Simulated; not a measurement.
# Be4CN: what a guessed cell relaxes into, part 2 of 3

Where does this trial cell of Be4CN go when cell and atoms are let free?

DFT PBE, scalar-relativistic, plane waves, PAW.

## (4) Final relaxation

The end of the coarse run is made exact in the group found at a tolerance of 0.06 Å and reduced to its primitive cell.

The input, input.yaml:

```yaml
crystal:
  lattice:
    - [1.9736407596, -2.6088144544, 0.0]
    - [1.9736407596, 2.6088144544, 0.0]
    - [0.0, 0.0, 4.3421391515]
  atoms:
    - { symbol: Be, position: [0.6803827982, 0.3196172018, 0.0] }
    - { symbol: Be, position: [0.1876729101, 0.8123270899, 0.5] }
    - { symbol: Be, position: [0.8123270899, 0.1876729101, 0.5] }
    - { symbol: Be, position: [0.3196172018, 0.6803827982, 0.0] }
    - { symbol: C, position: [0.0, 0.0, 0.0] }
    - { symbol: "N", position: [0.5, 0.5, 0.5] }
basis:
  ecutwfc: 420
kpoints:
  mp_grid: { grid: [12, 12, 10] }
hamiltonian:
  xc: pbe
scf:
  occupations: { method: gaussian, width: 0.1 }
output:
  forces: true
  stress: true
  eigenvalues: true
  write_density: true
  write_potential: true
  elf: true
  volumetric_format: npy
relax:
  adjacent_minimum: "off"
  f_tol: 0.01
  max_steps: 80
  cell: { stress_tol: 0.05 }
```

Started as:

```sh
$ dft run input.yaml --threads 1 --pin off --max-ram 2048MiB --backend cpu --events-out ev --progress --plain --runs-dir out
```

What it wrote:

```text
Warning: RAYON_NUM_THREADS=1 ignored (pool sized by the plan → 1); use --threads N
Engine: dft, aarch64-unknown-linux-gnu
Pseudopotentials: kind: paw
Pseudopotential: Be, paw, valence charge 2, recommended cutoff 420 eV (normal), Be.paw
Pseudopotential: C, paw, valence charge 4, recommended cutoff 420 eV (normal), C.paw
Pseudopotential: N, paw, valence charge 5, recommended cutoff 420 eV (normal), N.paw
Functional definition: PBE
  parameter kappa = 0.804
  parameter beta = 0.06672455060314922
  exchange = pbe_x(kappa = kappa, mu = beta*pi^2/3)
  correlation = pbe_c(beta = beta)
Crystal: 6 atoms, lattice volume = 44.714 Å³
Basis set: ecut = 420 eV, 873 PW (Γ), exchange–correlation on 48×48×60 points (8 copies of the dense FFT grid, shifted against one another)
Bands: 15, of which v1, the nominal top of the filled ones, is band 9 counted from 1 (8 counted from 0)
Symmetry: 8 space group operations
Space group: Cmmm (ITA 65), of the structure as read, at distance tolerance 3.5e-5 Å
k-points: 258 of 1440
Non-local potential: Be, projectors of the file, l = 0: 2, l = 1: 2, l = 2: 1
Non-local potential: C, projectors of the file, l = 0: 2, l = 1: 2, l = 2: 1
Non-local potential: N, projectors of the file, l = 0: 2, l = 1: 2, l = 2: 1
PAW form: soft (Blöchl's): semilocal exchange-correlation on the pseudo side does not see the compensation charge
PAW one-centre angular grid: Be, 110 points (default); XC on 64 Gauss nodes
PAW one-centre angular grid: C, 110 points (default); XC on 64 Gauss nodes
PAW one-centre angular grid: N, 110 points (default); XC on 64 Gauss nodes
Initial density: superposition of atomic densities (neutral atoms: chi_scale 0, normalization atom), corrected by the library's trained network
Initial wavefunctions: pseudopotential atomic-orbital guess
Functional: x = pbe(κ = 0.804, μ = 0.2195149727645171), c = pbe(β = 0.06672455060314922)
SCF iter   1: F=—  HF=-1002.376672 eV  |F-HF|=—  |Δ(HF+E_count)|=         —  Δρ=1.17e-2  dr2=8.45e-2  ethr=1.77e-3  ⟨swp⟩=5.1  Hψ=22834  notcnv=0  defer=1
preconditioner: auto → none  [metal: Δε(μ)=0.011 eV  Ē_g=11.372 eV  σ=0.100 eV  W_gap=0.06  n_scr=6 (ndim 8)  ℏωp=22.9 eV  f_vac=0.000  D(μ)=0.77/eV (n_scr^D=2)  sad-step TF]
SCF iter   2: F=—  HF=-1002.364375 eV  |F-HF|=—  |Δ(HF+E_count)|=   1.23e-2  Δρ=7.33e-3  dr2=3.47e-2  ethr=4.97e-4  ⟨swp⟩=1.0  Hψ=5934  notcnv=0  defer=1
SCF iter   3: F=—  HF=-1002.355367 eV  |F-HF|=—  |Δ(HF+E_count)|=   9.01e-3  Δρ=9.18e-4  dr2=3.40e-4  ethr=2.04e-4  ⟨swp⟩=2.4  Hψ=5575  notcnv=0  defer=1
SCF iter   4: F=—  HF=-1002.355278 eV  |F-HF|=—  |Δ(HF+E_count)|=   8.85e-5  Δρ=1.87e-4  dr2=2.77e-5  ethr=2.00e-6  ⟨swp⟩=2.3  Hψ=5415  notcnv=0  defer=1
SCF iter   5: F=—  HF=-1002.355440 eV  |F-HF|=—  |Δ(HF+E_count)|=   1.61e-4  Δρ=7.39e-5  dr2=2.70e-6  ethr=1.63e-7  ⟨swp⟩=2.6  Hψ=5490  notcnv=0  defer=46
SCF iter   6: F=-1002.355439 eV  HF=-1002.355439 eV  |F-HF|=3.89e-9  |Δ(HF+E_count)|=   5.95e-7  Δρ=1.32e-5  dr2=4.04e-8  ethr=5.88e-10  ⟨swp⟩=9.2  Hψ=23901  notcnv=0
SCF 1 converged in 6 iterations: F = -1002.355439 eV  dr2 = 4.04e-8
relax step   1: F+E_penalty+E_count = -1002.35543891 eV  Δ(F+E_penalty+E_count) = +0.000e0 eV  max|allowed force component| = 6.771e-2 eV/Å  Δτ_max = 0.0000 Å  P = -0.128 GPa  Ω = 44.714 Å³  (6 SCF iters, dr2 threshold 1.00e-7 eV, accepted)
Crystal: 6 atoms, lattice volume = 44.538 Å³
Basis set: ecut = 420 eV, 861 PW (Γ), exchange–correlation on 48×48×60 points (8 copies of the dense FFT grid, shifted against one another)
Initial density: handed on by an earlier stage of this run
Initial wavefunctions: those handed on with the density
iter 1 solved again at ethr=1.58e-6 eV; its pass at ethr=3.10e-3 eV (dr2=2.68e-4 eV) is discarded
SCF iter   1: F=—  HF=-1002.358628 eV  |F-HF|=—  |Δ(HF+E_count)|=         —  Δρ=8.88e-4  dr2=2.72e-4  ethr=1.58e-6  ⟨swp⟩=2.0  Hψ=23509  notcnv=0
preconditioner: auto → none  [metal: Δε(μ)=0.014 eV  Ē_g=11.438 eV  σ=0.100 eV  W_gap=0.08  n_scr=6 (ndim 8)  ℏωp=22.9 eV  f_vac=0.000  D(μ)=0.88/eV (n_scr^D=2)]
SCF iter   2: F=—  HF=-1002.358722 eV  |F-HF|=—  |Δ(HF+E_count)|=   9.34e-5  Δρ=3.66e-4  dr2=3.50e-5  ethr=1.58e-6  ⟨swp⟩=1.0  Hψ=3870  notcnv=0
SCF iter   3: F=—  HF=-1002.358715 eV  |F-HF|=—  |Δ(HF+E_count)|=   6.23e-6  Δρ=6.02e-5  dr2=1.39e-6  ethr=2.06e-7  ⟨swp⟩=1.0  Hψ=3870  notcnv=0
iter 4 did not close the SCF: its close was put off for the readings that it lacked (scf_convergence_deferred on its scf_iter line)
SCF iter   4: F=-1002.358715 eV  HF=-1002.358715 eV  |F-HF|=1.11e-8  |Δ(HF+E_count)|=   2.24e-7  Δρ=1.51e-5  dr2=6.20e-8  ethr=8.16e-9  ⟨swp⟩=2.4  Hψ=5576  notcnv=0
iter 5 did not close the SCF: its close was put off for the readings that it lacked (scf_convergence_deferred on its scf_iter line)
SCF iter   5: F=-1002.358715 eV  HF=-1002.358715 eV  |F-HF|=4.05e-10  |Δ(HF+E_count)|=   4.94e-9  Δρ=2.56e-6  dr2=1.37e-9  ethr=3.64e-10  ⟨swp⟩=1.9  Hψ=5379  notcnv=0
SCF iter   6: F=-1002.358715 eV  HF=-1002.358715 eV  |F-HF|=6.93e-12  |Δ(HF+E_count)|=  5.50e-10  Δρ=2.02e-7  dr2=1.79e-11  ethr=8.05e-12  ⟨swp⟩=4.0  Hψ=16583  notcnv=0
SCF 2 converged in 6 iterations: F = -1002.358715 eV  dr2 = 1.79e-11
relax step   2: F+E_penalty+E_count = -1002.35871507 eV  Δ(F+E_penalty+E_count) = -3.276e-3 eV  max|allowed force component| = 3.516e-2 eV/Å  Δτ_max = 0.0019 Å  P = -0.022 GPa  Ω = 44.538 Å³  energy of the carried Pulay correction = +3.704e-4 eV  (6 SCF iters, dr2 threshold 6.00e-7 eV, accepted)
Crystal: 6 atoms, lattice volume = 44.302 Å³
Basis set: ecut = 420 eV, 853 PW (Γ), exchange–correlation on 48×48×60 points (8 copies of the dense FFT grid, shifted against one another)
iter 1 solved again at ethr=2.69e-6 eV; its pass at ethr=3.10e-3 eV (dr2=4.58e-4 eV) is discarded
SCF iter   1: F=—  HF=-1002.361868 eV  |F-HF|=—  |Δ(HF+E_count)|=         —  Δρ=1.23e-3  dr2=4.31e-4  ethr=2.69e-6  ⟨swp⟩=1.6  Hψ=24082  notcnv=0
preconditioner: auto → none  [metal: Δε(μ)=0.009 eV  Ē_g=11.466 eV  σ=0.100 eV  W_gap=0.05  n_scr=6 (ndim 8)  ℏωp=23.0 eV  f_vac=0.000  D(μ)=0.94/eV (n_scr^D=2)]
SCF iter   2: F=—  HF=-1002.361930 eV  |F-HF|=—  |Δ(HF+E_count)|=   6.24e-5  Δρ=5.54e-4  dr2=7.43e-5  ethr=2.54e-6  ⟨swp⟩=1.0  Hψ=3870  notcnv=0
SCF iter   3: F=—  HF=-1002.361922 eV  |F-HF|=—  |Δ(HF+E_count)|=   7.70e-6  Δρ=7.87e-5  dr2=3.49e-6  ethr=4.37e-7  ⟨swp⟩=1.0  Hψ=3894  notcnv=0
iter 4 did not close the SCF: its close was put off for the readings that it lacked (scf_convergence_deferred on its scf_iter line)
SCF iter   4: F=-1002.361922 eV  HF=-1002.361922 eV  |F-HF|=1.14e-8  |Δ(HF+E_count)|=   7.45e-7  Δρ=1.91e-5  dr2=6.27e-8  ethr=2.05e-8  ⟨swp⟩=2.5  Hψ=5604  notcnv=0
iter 5 did not close the SCF: its close was put off for the readings that it lacked (scf_convergence_deferred on its scf_iter line)
SCF iter   5: F=-1002.361922 eV  HF=-1002.361922 eV  |F-HF|=4.55e-12  |Δ(HF+E_count)|=   1.90e-8  Δρ=2.42e-6  dr2=1.36e-9  ethr=3.69e-10  ⟨swp⟩=1.3  Hψ=4323  notcnv=0
SCF iter   6: F=-1002.361922 eV  HF=-1002.361922 eV  |F-HF|=6.03e-12  |Δ(HF+E_count)|=  3.01e-10  Δρ=2.41e-7  dr2=1.35e-11  ethr=8.01e-12  ⟨swp⟩=4.0  Hψ=16663  notcnv=0
SCF 3 converged in 6 iterations: F = -1002.361922 eV  dr2 = 1.35e-11
relax step   3: F+E_penalty+E_count = -1002.36192157 eV  Δ(F+E_penalty+E_count) = -3.206e-3 eV  max|allowed force component| = 4.507e-2 eV/Å  Δτ_max = 0.0011 Å  P = +0.175 GPa  Ω = 44.302 Å³  energy of the carried Pulay correction = +8.713e-4 eV  (6 SCF iters, dr2 threshold 6.00e-7 eV, accepted)
[... from here on, the SCF cycles and remarks between the steps are left out ...]
relax step   4: F+E_penalty+E_count = -1002.36495317 eV  Δ(F+E_penalty+E_count) = -3.032e-3 eV  max|allowed force component| = 4.691e-2 eV/Å  Δτ_max = 0.0008 Å  P = +0.293 GPa  Ω = 44.150 Å³  energy of the carried Pulay correction = +1.195e-3 eV  (6 SCF iters, dr2 threshold 6.00e-7 eV, accepted)
relax step   5: F+E_penalty+E_count = -1002.36765165 eV  Δ(F+E_penalty+E_count) = -2.698e-3 eV  max|allowed force component| = 1.843e-2 eV/Å  Δτ_max = 0.0000 Å  P = +0.165 GPa  Ω = 44.143 Å³  energy of the carried Pulay correction = +1.211e-3 eV  (6 SCF iters, dr2 threshold 6.00e-7 eV, accepted)
relax step   6: F+E_penalty+E_count = -1002.36777030 eV  Δ(F+E_penalty+E_count) = -1.186e-4 eV  max|allowed force component| = 8.775e-3 eV/Å  Δτ_max = 0.0005 Å  P = +0.002 GPa  Ω = 44.274 Å³  energy of the carried Pulay correction = +9.308e-4 eV  (6 SCF iters, dr2 threshold 6.00e-7 eV, accepted)
relax step   7: F+E_penalty+E_count = -1002.36777812 eV  Δ(F+E_penalty+E_count) = -7.825e-6 eV  max|allowed force component| = 1.039e-2 eV/Å  Δτ_max = 0.0005 Å  P = +0.171 GPa  Ω = 44.271 Å³  energy of the carried Pulay correction = +9.382e-4 eV  (6 SCF iters, dr2 threshold 1.41e-7 eV, accepted)
relax step   8: F+E_penalty+E_count = -1002.36769210 eV  Δ(F+E_penalty+E_count) = +8.602e-5 eV  max|allowed force component| = 1.074e-2 eV/Å  Δτ_max = 0.0007 Å  P = -0.052 GPa  Ω = 44.321 Å³  energy of the carried Pulay correction = +8.314e-4 eV  (6 SCF iters, dr2 threshold 3.27e-7 eV, accepted)
relax step   9: F+E_penalty+E_count = -1002.36773538 eV  Δ(F+E_penalty+E_count) = -4.327e-5 eV  max|allowed force component| = 3.146e-3 eV/Å  Δτ_max = 0.0004 Å  P = -0.001 GPa  Ω = 44.305 Å³  energy of the carried Pulay correction = +8.657e-4 eV  (6 SCF iters, accepted)
relax step  10: F+E_penalty+E_count = -1002.36813557 eV  Δ(F+E_penalty+E_count) = -4.002e-4 eV  max|allowed force component| = 3.185e-3 eV/Å  Δτ_max = 0.0000 Å  P = +0.011 GPa  Ω = 44.305 Å³  stress off target by 1.62e-1 GPa  SCF on the basis re-selected at this cell (its energy is not comparable with the rows above)  (6 SCF iters)
relax step  11: F+E_penalty+E_count = -1002.36838175 eV  Δ(F+E_penalty+E_count) = -2.462e-4 eV  max|allowed force component| = 2.356e-3 eV/Å  Δτ_max = 0.0001 Å  P = +0.014 GPa  Ω = 44.290 Å³  energy of the carried Pulay correction = +4.516e-5 eV  (6 SCF iters, accepted)
relax step  12: F+E_penalty+E_count = -1002.36835673 eV  Δ(F+E_penalty+E_count) = +2.502e-5 eV  max|allowed force component| = 2.385e-3 eV/Å  Δτ_max = 0.0000 Å  P = +0.013 GPa  Ω = 44.290 Å³  stress off target by 5.57e-2 GPa  SCF on the basis re-selected at this cell (its energy is not comparable with the rows above)  (6 SCF iters)
relax step  13: F+E_penalty+E_count = -1002.36835747 eV  Δ(F+E_penalty+E_count) = -7.351e-7 eV  max|allowed force component| = 2.153e-3 eV/Å  Δτ_max = 0.0003 Å  P = -0.014 GPa  Ω = 44.300 Å³  energy of the carried Pulay correction = -1.937e-5 eV  (6 SCF iters, accepted)
iter 1 solved again at ethr=6.75e-7 eV; its pass at ethr=3.10e-3 eV (dr2=1.15e-4 eV) is discarded
SCF iter   1: F=—  HF=-1002.368283 eV  |F-HF|=—  |Δ(HF+E_count)|=         —  Δρ=8.84e-6  dr2=3.76e-9  ethr=6.75e-7  ⟨swp⟩=2.1  Hψ=30710  notcnv=0
eigensolver tolerance schedule: the retry pair's looser diagonalisation over-reported the residual by 30555.22 of it (diagonalisation noise at an unbounded share of the residual, at the tolerance the schedule requests for it); recorded, not acted on — ethr = c·dr2/N_el stays at c = 1.0e-1
preconditioner: auto → none  [metal: Δε(μ)=0.015 eV  Ē_g=11.464 eV  σ=0.100 eV  W_gap=0.09  n_scr=6 (ndim 8)  ℏωp=23.0 eV  f_vac=0.000  D(μ)=0.91/eV (n_scr^D=2)]
SCF iter   2: F=—  HF=-1002.368374 eV  |F-HF|=—  |Δ(HF+E_count)|=   9.07e-5  Δρ=4.53e-6  dr2=1.04e-9  ethr=2.21e-11  ⟨swp⟩=3.3  Hψ=7752  notcnv=0
SCF iter   3: F=—  HF=-1002.368374 eV  |F-HF|=—  |Δ(HF+E_count)|=   4.84e-9  Δρ=1.62e-6  dr2=1.13e-10  ethr=6.13e-12  ⟨swp⟩=2.4  Hψ=6194  notcnv=0
iter 4 did not close the SCF: its close was put off for the readings that it lacked (scf_convergence_deferred on its scf_iter line)
SCF iter   4: F=-1002.368374 eV  HF=-1002.368374 eV  |F-HF|=2.61e-12  |Δ(HF+E_count)|=  7.80e-10  Δρ=1.30e-7  dr2=7.16e-12  ethr=1.00e-12  ⟨swp⟩=2.0  Hψ=6051  notcnv=0
iter 5 did not close the SCF: its close was put off for the readings that it lacked (scf_convergence_deferred on its scf_iter line)
SCF iter   5: F=-1002.368374 eV  HF=-1002.368374 eV  |F-HF|=1.14e-13  |Δ(HF+E_count)|=  2.27e-13  Δρ=6.33e-8  dr2=1.30e-12  ethr=1.00e-12  ⟨swp⟩=1.0  Hψ=3870  notcnv=0
iter 6 did not close the SCF: its close was put off for the readings that it lacked (scf_convergence_deferred on its scf_iter line)
SCF iter   6: F=-1002.368374 eV  HF=-1002.368374 eV  |F-HF|=1.14e-13  |Δ(HF+E_count)|=  2.27e-13  Δρ=2.29e-8  dr2=1.18e-13  ethr=1.00e-12  ⟨swp⟩=1.0  Hψ=3870  notcnv=0
iter 7 did not close the SCF: its close was put off for the readings that it lacked (scf_convergence_deferred on its scf_iter line)
SCF iter   7: F=-1002.368374 eV  HF=-1002.368374 eV  |F-HF|=0.00e0  |Δ(HF+E_count)|=  2.27e-13  Δρ=6.07e-9  dr2=9.60e-15  ethr=1.00e-12  ⟨swp⟩=1.0  Hψ=3870  notcnv=0
SCF iter   8: F=-1002.368374 eV  HF=-1002.368374 eV  |F-HF|=4.55e-13  |Δ(HF+E_count)|=  2.27e-13  Δρ=1.91e-9  dr2=8.35e-16  ethr=1.00e-12  ⟨swp⟩=2.0  Hψ=10742  notcnv=0
SCF 14 converged in 8 iterations: F = -1002.368374 eV  dr2 = 8.35e-16
relax step  14: F+E_penalty+E_count = -1002.36837362 eV  Δ(F+E_penalty+E_count) = -1.615e-5 eV  max|allowed force component| = 2.139e-3 eV/Å  Δτ_max = 0.0000 Å  P = -0.014 GPa  Ω = 44.300 Å³  stress off target by 3.66e-2 GPa  SCF on the basis re-selected at this cell (its energy is not comparable with the rows above)  (8 SCF iters)
basis re-selected at this cell: Δ(F+E_penalty+E_count) = -1.615e-5 eV, ΔP = +0.001 GPa vs the last step (what re-selecting the basis moved, of the pressure what is left beyond the Pulay correction that the steps carried, after the strain that the cell walked since its last selection, with what the two solves' SCF thresholds leave and, on support functions, any second-order correction that the steps lacked; it is no measure of the basis error at this ecutwfc). This SCF's stress stands 3.66e-2 GPa from its target on what of the cell is left free (relax.cell.stress_tol is 5.00e-2 GPa) and its largest allowed force component is 2.14e-3 eV/Å (relax.f_tol is 1.00e-2 eV/Å): within both
SCF converged after 8 iterations
Free energy (F): -1002.368374 eV
Harris-Foulkes:  -1002.368374 eV  (|F-HF|=4.55e-13)
Internal energy: -1002.363804 eV  (E = F + TS)
E sigma→0 (E₀):  -1002.366089 eV
Entropy (-TS):   -0.004570 eV (-0.762 meV/atom)
Fermi energy:    9.740216 eV
--- Per-component energies (eV) ---
  E_band       = 37.653887
  E_kinetic    = 299.080176
  E_local      = -283.565701  (includes V_loc(G=0)·N_el)
  E_nonlocal   = 91.627704
  E_hartree    = 89.255742
  E_xc         = -186.090753
  E_vxc        = -217.711368  (∫ρ·V_xc dr)
  E_paw        = -463.863206  (= ΣΔE_a)
  E_vpaw       = -30.288503  (= ΣTr[D̂ρ^β])
  E_aug_tail   = 0.000095  (compensation charges beyond the density's cutoff)
  E_ewald      = -548.807860
  E_smearing   = -0.004570  (= −TS)
  E_closure    = -0.000000  (closes the sum)
  Σ components = -1002.368374   (vs F -1002.368374, Δ=0.00e0)
--- Forces (eV/Å), atoms counted from 1 ---
  atom   1  Be     0.00000000     0.00183511    -0.00000000
  atom   2  Be     0.00000000     0.00213871    -0.00000000
  atom   3  Be     0.00000000    -0.00213871     0.00000000
  atom   4  Be     0.00000000    -0.00183511     0.00000000
  atom   5  C      0.00000000     0.00000000     0.00000000
  atom   6  N      0.00000000    -0.00000000     0.00000000
  max |Σ_I F_I| component: 2.17e-19 eV/Å
--- Stress (GPa, compression-positive) ---
        0.013778       0.000000      -0.000000
        0.000000      -0.036569       0.000000
       -0.000000       0.000000      -0.018154
  P = ⅓ Tr σ = -0.0136 GPa (-0.136 kbar)
--- Band table (eV; the first three rows and the last of 258) ---
  k-point 0: bands = ["-7.7225", "-2.6861", "1.1538", "3.7154", "5.0067", "5.9986", "7.5781", "7.9861", "8.4304", "8.5960", "9.7301", "13.1005", "13.3703", "13.4860", "16.5961"]
  k-point 1: bands = ["-7.6910", "-2.8497", "1.3555", "3.7147", "5.0536", "5.9726", "7.6567", "7.6999", "8.2589", "8.5023", "10.3905", "12.8024", "13.4981", "13.5169", "16.4707"]
  k-point 2: bands = ["-7.6035", "-3.2344", "1.8618", "3.7129", "5.1890", "5.9063", "6.7727", "7.8918", "8.2482", "8.7079", "11.4417", "12.0785", "13.5004", "13.9411", "16.1480"]
  k-point 257: bands = ["-6.3921", "-2.0762", "0.7483", "1.7114", "2.4515", "3.3903", "4.0269", "4.6969", "12.0832", "12.4015", "13.6515", "14.0747", "15.2697", "15.3606", "16.9550"]
--- Relaxed structure (11 steps of the walk, 11 accepted, 3 SCFs on fresh bases) ---
  F+E_penalty+E_count = -1002.36837362 eV   max|allowed force component| = 2.139e-3 eV/Å   (the final SCF, on the basis selected at the relaxed cell)
  cell:  # Å, volume = 44.3003 Å³
    - [2.042475677824833, -2.6131626367894585, 0.0]
    - [2.042475677824833, 2.6131626367894585, 0.0]
    - [0.0, 0.0, 4.150052777423503]
  atoms:
    - { symbol: Be, position: [0.6802788459868747, 0.3197211540131253, 0.0] }
    - { symbol: Be, position: [0.18827780300168345, 0.8117221969983166, 0.5] }
    - { symbol: Be, position: [0.8117221969983166, 0.18827780300168345, 0.5] }
    - { symbol: Be, position: [0.3197211540131253, 0.6802788459868747, 0.0] }
    - { symbol: C, position: [6.493623537125888e-21, -6.4936235371258366e-21, 0.0] }
    - { symbol: N, position: [0.5, 0.5, 0.5] }
```

Wall time 4.4 min (1 thread of Arm Neoverse N1, shared host); peak memory 0.45 GiB.

Relaxation path:

| step | energy from step 1 (eV/cell) | largest force component (eV/Å) | pressure (GPa) | volume (Å³) |
| --- | --- | --- | --- | --- |
| 1 | 0.0000 | 0.0677 | -0.13 | 44.71 |
| 2 | -0.0033 | 0.0352 | -0.02 | 44.54 |
| 3 | -0.0065 | 0.0451 | 0.18 | 44.30 |
| 4 | -0.0095 | 0.0469 | 0.29 | 44.15 |
| 5 | -0.0122 | 0.0184 | 0.16 | 44.14 |
| 6 | -0.0123 | 0.0088 | 0.00 | 44.27 |
| 7 | -0.0123 | 0.0104 | 0.17 | 44.27 |
| 8 | -0.0123 | 0.0107 | -0.05 | 44.32 |
| 9 | -0.0123 | 0.0031 | 0.00 | 44.30 |
| 10 | -0.0127 | 0.0032 | 0.01 | 44.30 |
| 11 | -0.0129 | 0.0024 | 0.01 | 44.29 |
| 12 | -0.0129 | 0.0024 | 0.01 | 44.29 |
| 13 | -0.0129 | 0.0022 | -0.01 | 44.30 |
| 14 | -0.0129 | 0.0021 | -0.01 | 44.30 |

Step 1 is the start. Steps 10, 12, 14 each repeat the geometry before them on a plane-wave basis chosen anew, so the energy can jump there without any move.

Lengths and angles in the start's conventional setting:

|  | before | after | change |
| --- | --- | --- | --- |
| a (Å) | 3.947 | 4.085 | +3.5 % |
| b (Å) | 5.218 | 5.226 | +0.2 % |
| c (Å) | 4.342 | 4.150 | -4.4 % |
| volume (Å³/atom) | 7.45 | 7.38 | -0.9 % |
| shortest distance (Å) | 1.630 | 1.629 | 0.0 % |
| space group (0.01 Å) | Cmmm | Cmmm | same |

Forces and stress were held to the start's 8 operations: a distortion of lower symmetry was not tested.

The maps below are laid out on this run's own conventional cell (a, b, c = 4.085, 5.226, 4.150 Å).

Density in a lattice plane of the grid's cell (edges 5.23 and 4.15 Å, at 0.000 of the third edge), which holds Be and C and N.

Ten even steps from ' ' (0.08 e/Å³) to '@' (3.59 e/Å³):
```
====--::....                          ....::--==
----::....                              ....::--
........                                  ......
                                                
                  ......::......                
                ..::--==++==--::..              
              ....--**%%@@%%**--....            
              ..::==##@@@@@@##==::..            
              ....--**%%@@%%**--....            
                ..::--==++==--::..              
                  ......::......                
                                                
........                                  ......
----::....                              ....::--
====--::....                          ....::--==
======--::..                          ..::--====
```
Columns run along the first of these edges and rows up along the second, over one cell in 24 and 16 even steps from the bottom left corner. Atoms in the plane (fractional): Be at (0.32, 0.00), Be at (0.81, 0.50), Be at (0.19, 0.50), Be at (0.68, 0.00), C at (0.00, 0.00), N at (0.50, 0.50).

ELF in the same plane.

Ten even steps from ' ' (0.00) to '@' (0.85):
```
::==%%@@@@##::      --##%%##--      ::##@@@@%%==
##%%@@@@@@##--..  ..==******==..  ..--##@@@@@@%%
%%%%%%%%%%**==------==========------==**%%%%%%%%
##########++======++++******++++======++########
********++==--==**##%%%%%%%%%%##**==--==++******
####++--....::++##@@@@@@%%@@@@@@##++::....--++##
%%##==..    ..++%%@@%%**--**%%@@%%++..    ..==##
%%##--      ..++@@@@%%--  --%%@@@@++..      --##
%%##==..    ..++%%@@%%**--**%%@@%%++..    ..==##
####++--....::++##@@@@@@%%@@@@@@##++::....--++##
********++==--==**##%%%%%%%%%%##**==--==++******
##########++======++++******++++======++########
%%%%%%%%%%**==------==========------==**%%%%%%%%
##%%@@@@@@##--..  ..==******==..  ..--##@@@@@@%%
::==%%@@@@##::      --##%%##--      ::##@@@@%%==
  ::##@@@@##::      --##@@##--      ::##@@@@##::
```
Columns run along the first of these edges and rows up along the second, over one cell in 24 and 16 even steps from the bottom left corner. Atoms in the plane (fractional): Be at (0.32, 0.00), Be at (0.81, 0.50), Be at (0.19, 0.50), Be at (0.68, 0.00), C at (0.00, 0.00), N at (0.50, 0.50).

Both are smooth fields of the valence electrons: close to the nuclei they are not physical.

Outside the cores ELF peaks at 0.88 on the C–Be line, 0.8 Å from C; 0.85 on the N–Be line, 0.6 Å from N; 0.79 on the Be–Be line, 0.9 Å from Be.

[end of part 2 of 3]
